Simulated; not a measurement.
# C6H12S: single points with varied inputs, part 2 of 2

Gaussian basis; the settings change from run to run. Earlier steps stand in the parts before.

**8. wB97/STO-3G**

The input, in.yaml:

```yaml
crystal:
  periodic: [false, false, false]
  atoms:
    - {symbol: C, position_ang: [0.052790, -0.119287, -1.358718]}
    - {symbol: C, position_ang: [-0.715508, -1.150597, -0.529506]}
    - {symbol: C, position_ang: [-0.042655, -1.618360, 0.756532]}
    - {symbol: C, position_ang: [0.585649, -0.526273, 1.613173]}
    - {symbol: S, position_ang: [-0.368423, 0.997532, 1.776691]}
    - {symbol: C, position_ang: [0.209111, 1.860594, 0.298437]}
    - {symbol: C, position_ang: [-0.289602, 1.332142, -1.034470]}
    - {symbol: H, position_ang: [1.134118, -0.281384, -1.267512]}
    - {symbol: H, position_ang: [-0.180422, -0.278913, -2.415590]}
    - {symbol: H, position_ang: [-0.908897, -2.037201, -1.141024]}
    - {symbol: H, position_ang: [-1.696797, -0.733249, -0.284291]}
    - {symbol: H, position_ang: [0.747303, -2.340793, 0.516593]}
    - {symbol: H, position_ang: [-0.782042, -2.162627, 1.351934]}
    - {symbol: H, position_ang: [1.567193, -0.238780, 1.225656]}
    - {symbol: H, position_ang: [0.750096, -0.893858, 2.628591]}
    - {symbol: H, position_ang: [-0.115299, 2.895840, 0.432248]}
    - {symbol: H, position_ang: [1.303979, 1.864253, 0.328343]}
    - {symbol: H, position_ang: [-1.377316, 1.452379, -1.079996]}
    - {symbol: H, position_ang: [0.126732, 1.978554, -1.817089]}
basis:
  gaussian: {orbitals: STO-3G}
hamiltonian: {xc: {name: wB97}}
output: {forces: true}
```

Launch:

```sh
$ dft run in.yaml --threads 2 --pin off --events-out ev --progress --plain --max-ram 32768MiB --backend cpu
```

Output (excerpt; [...] marks lines left out):

```text
Functional definition: wB97
  name "wB97"
  cite "Chai & Head-Gordon, J. Chem. Phys. 128, 084106 (2008) doi:10.1063/1.2834918"
  cite "Becke, J. Chem. Phys. 107, 8554 (1997) doi:10.1063/1.475007"
[...]
  # The coefficients of nought are those of the uniform gas.
[...]
      + integral(e_c_pw_opposite_spin*poly(b97_u_opposite, 1, cos1, cos2, cos3, cos4))
707 factors; integrals over basis functions are off by at most 4.3e-5 eV
339 factors; integrals over basis functions are off by at most 1.4e-6 eV
[...]
mean field -17058.24038026 eV, -626.8787714841 hartree, gradient 1.9e-5 eV, S^2 0.000000; 0 other end points of the search recorded, 0 dependent functions left out
[...]
reference -17058.24037267 eV, -626.8787712052 hartree; 32, 32 occupied and 19, 19 virtual orbitals, 707 factors
Total energy: -17058.24037267 eV, -626.8787712052 hartree
[...]
Atom 9 at    -0.908897    -2.037201    -1.141024 Å, force    -0.008738    -0.201809    -0.173881 eV/Å
Atom 10 at    -1.696797    -0.733249    -0.284291 Å, force    -0.243620     0.138115     0.089874 eV/Å
Atom 11 at     0.747303    -2.340793     0.516593 Å, force     0.122629    -0.149650    -0.113990 eV/Å
Atom 12 at    -0.782042    -2.162627     1.351934 Å, force    -0.221996    -0.113457     0.128758 eV/Å
Atom 13 at     1.567193    -0.238780     1.225656 Å, force     0.327923    -0.181770    -0.216588 eV/Å
Atom 14 at     0.750096    -0.893858     2.628591 Å, force     0.051455    -0.292851     0.241517 eV/Å
Atom 15 at    -0.115299     2.895840     0.432248 Å, force    -0.077968     0.315341    -0.158713 eV/Å
Atom 16 at     1.303979     1.864253     0.328343 Å, force     0.316602     0.050491    -0.258670 eV/Å
Atom 17 at    -1.377316     1.452379    -1.079996 Å, force    -0.261480     0.008082    -0.014803 eV/Å
Atom 18 at     0.126732     1.978554    -1.817089 Å, force     0.082136     0.059508    -0.206304 eV/Å
Dipole moment:     0.129428    -0.069455    -0.175075 e Å
```

Wall time 4.2 s (2 threads of AMD EPYC 7R13, shared host).

Largest force 1.486 eV/Å, dipole 1.10 D.

**9. PBEsol/def2-TZVP**

Options: multiplicity 3, finite nuclei, D4 dispersion.

in.yaml: that of step 8 with these lines changed.

```diff
@@ -23,4 +23,5 @@
 basis:
-  gaussian: {orbitals: STO-3G}
-hamiltonian: {xc: {name: wB97}}
+  gaussian: {orbitals: def2-TZVP, nuclear_model: gaussian}
+magnetization: {spin_polarized: true, initial_magnetization: 2}
+hamiltonian: {xc: {name: PBEsol}, dispersion: d4}
 output: {forces: true}
```

Launch:

```sh
$ dft run in.yaml --threads 2 --pin off --events-out ev --progress --plain --max-ram 32768MiB --backend cuda --devices 0, --max-vram 18GiB
```

Output (excerpt; [...] marks lines left out):

```text
Functional definition: PBEsol
  name "PBEsol"
  cite "Perdew et al., Phys. Rev. Lett. 100, 136406 (2008) doi:10.1103/PhysRevLett.100.136406"
  cite "Perdew, Burke & Ernzerhof, Phys. Rev. Lett. 77, 3865 (1996) doi:10.1103/PhysRevLett.77.3865"
  parent pbesol
[...]
1869 factors; their error is unknown
[...]
mean field -17192.07195480 eV, -631.7969911341 hartree, gradient 2.0e-5 eV, S^2 2.002415; 6 other end points of the search recorded, 0 dependent functions left out
[...]
reference -17192.07200450 eV, -631.7969929602 hartree; 33, 31 occupied and 262, 264 virtual orbitals, 1869 factors
Total energy: -17192.25225050 eV, -631.8036168788 hartree
Atom 0 at     0.052790    -0.119287    -1.358718 Å, force    -0.164646     0.136855     0.214531 eV/Å
Atom 1 at    -0.715508    -1.150597    -0.529506 Å, force     0.421501     0.101406     0.061082 eV/Å
[...]
Atom 9 at    -0.908897    -2.037201    -1.141024 Å, force    -0.092896    -0.254802    -0.167438 eV/Å
Atom 10 at    -1.696797    -0.733249    -0.284291 Å, force    -0.411756     0.198145     0.086381 eV/Å
Atom 11 at     0.747303    -2.340793     0.516593 Å, force     0.187859    -0.133752    -0.018451 eV/Å
Atom 12 at    -0.782042    -2.162627     1.351934 Å, force    -0.271731    -0.091007     0.291770 eV/Å
Atom 13 at     1.567193    -0.238780     1.225656 Å, force     0.723771    -0.101513    -0.512747 eV/Å
Atom 14 at     0.750096    -0.893858     2.628591 Å, force    -0.212538     0.104267     0.336330 eV/Å
Atom 15 at    -0.115299     2.895840     0.432248 Å, force    -0.247584     0.104093     0.257649 eV/Å
Atom 16 at     1.303979     1.864253     0.328343 Å, force     0.649011    -0.022588    -0.226693 eV/Å
Atom 17 at    -1.377316     1.452379    -1.079996 Å, force    -0.508489     0.070360     0.056674 eV/Å
Atom 18 at     0.126732     1.978554    -1.817089 Å, force     0.030627     0.172441    -0.201776 eV/Å
Dipole moment:     0.189655    -0.139935    -0.353290 e Å
```

Wall time 13 s (1 × H100 (card shared with other runs) with 2 threads of AMD EPYC 7R13, shared host); peak host memory 0.92 GiB.

Largest force 4.054 eV/Å, dipole 2.04 D, ⟨S²⟩ 2.002.

**10. CCSD(T)/def2-TZVPP**

This run has high accuracy.

in.yaml: that of step 9 with these lines changed.

```diff
@@ -23,5 +23,5 @@
 basis:
-  gaussian: {orbitals: def2-TZVP, nuclear_model: gaussian}
-magnetization: {spin_polarized: true, initial_magnetization: 2}
-hamiltonian: {xc: {name: PBEsol}, dispersion: d4}
-output: {forces: true}
+  gaussian: {orbitals: def2-TZVPP}
+hamiltonian: {xc: {name: HF}}
+correlation: {method: ccsd_t}
+accuracy: high
```

Launched as before.

Output (excerpt; [...] marks lines left out):

```text
Functional definition: HF
  name "HF"
  cite "Fock, Z. Phys. 61, 126 (1930) doi:10.1007/BF01340294"
  parent pbe
[...]
7236 factors; integrals over basis functions are off by at most 5.4e-8 eV
[...]
mean field -17192.69933564 eV, -631.8200469544 hartree, gradient 3.1e-8 eV, S^2 0.000000; 0 other end points of the search recorded, 0 dependent functions left out
11 core orbitals not correlated: weight in the atoms' cores, before any rotation towards them, 1.000 or more for the frozen orbitals, at most 0.000 for the correlated occupied ones
reference -17192.69933564 eV, -631.8200469544 hartree; 21, 21 occupied and 364, 364 virtual orbitals, 7236 factors
second order -33.09078066 eV of doubles, -0.00000000 eV of singles
cycle   1  -34.08017139 eV  change   -9.9e-1 eV  update   1.1e-1
[...]
cycle  20  -35.01567911 eV  change   -2.9e-9 eV  update   1.3e-9
perturbative correction -1.52404443 eV, -0.0560075999 hartree
Total energy: -17229.23905918 eV, -633.1628570272 hartree
```

It took 3.8 min on 1 × H100 (card shared with other runs) with 2 threads of AMD EPYC 7R13, shared host; peak host memory 4.4 GiB.

T1 0.010.

**11. The runs in one table**

| level | charge | multiplicity | geometry | functions | energy (eV) | time |
| --- | --- | --- | --- | --- | --- | --- |
| wPBEh/def2-TZVP | 0 | 1 | relaxed | 295 | -17245.558 | 17 s |
| B97M-V/cc-pVDZ | 0 | 1 | relaxed | 162 | -17251.571 | 15 s |
| r2SCANh/STO-3G | 0 | 1 | scaled | 51 | -17052.428 | 1.5 s |
| BHLYP/x2c-TZVPPall | 0 | 1 | relaxed | 396 | -17284.065 | 5.5 s |
| SVWN5/ANO-RCC-VTZP | 0 | 1 | relaxed | 382 | -17190.997 | 11 s |
| HSE06/cc-pVTZ-DK | 0 | 1 | relaxed | 382 | -17276.404 | 7.5 s |
| wB97/STO-3G | 0 | 1 | relaxed | 51 | -17058.240 | 4.2 s |
| PBEsol/def2-TZVP | 0 | 3 | relaxed | 295 | -17192.252 | 13 s |
| CCSD(T)/def2-TZVPP | 0 | 1 | relaxed | 396 | -17229.239 | 3.8 min |

**12. Results**

The summary covers parts 1 to 2.

| quantity | value |
| --- | --- |
| runs | 9 |
| quickest | r2SCANh/STO-3G, 1.5 s |
| slowest | CCSD(T)/def2-TZVPP, 3.8 min |
| spread of total energies, same state and geometry | 225.8 eV |
| dipole, same state and geometry | 1.10 to 1.81 D |

In words: Run time spans a factor of 157, from r2SCANh/STO-3G to CCSD(T)/def2-TZVPP. The jobs differ in tasks and options as well as level. The totals spread over 226 eV; they can't be compared across methods or bases. Some of these runs are scalar-relativistic and others not, which shifts the totals of all-electron atoms past neon by several eV an atom and more; core potentials, where a basis has them, take the core out of the total altogether. At the PBE0-D4/def2-TZVP geometry and in the same state, the sound runs without point charges leave forces up to 1.49 eV/Å (wB97/STO-3G), against 4.4 eV/Å where the atoms were moved. At that geometry and state the dipole changes by 65 % between the lowest and highest value.
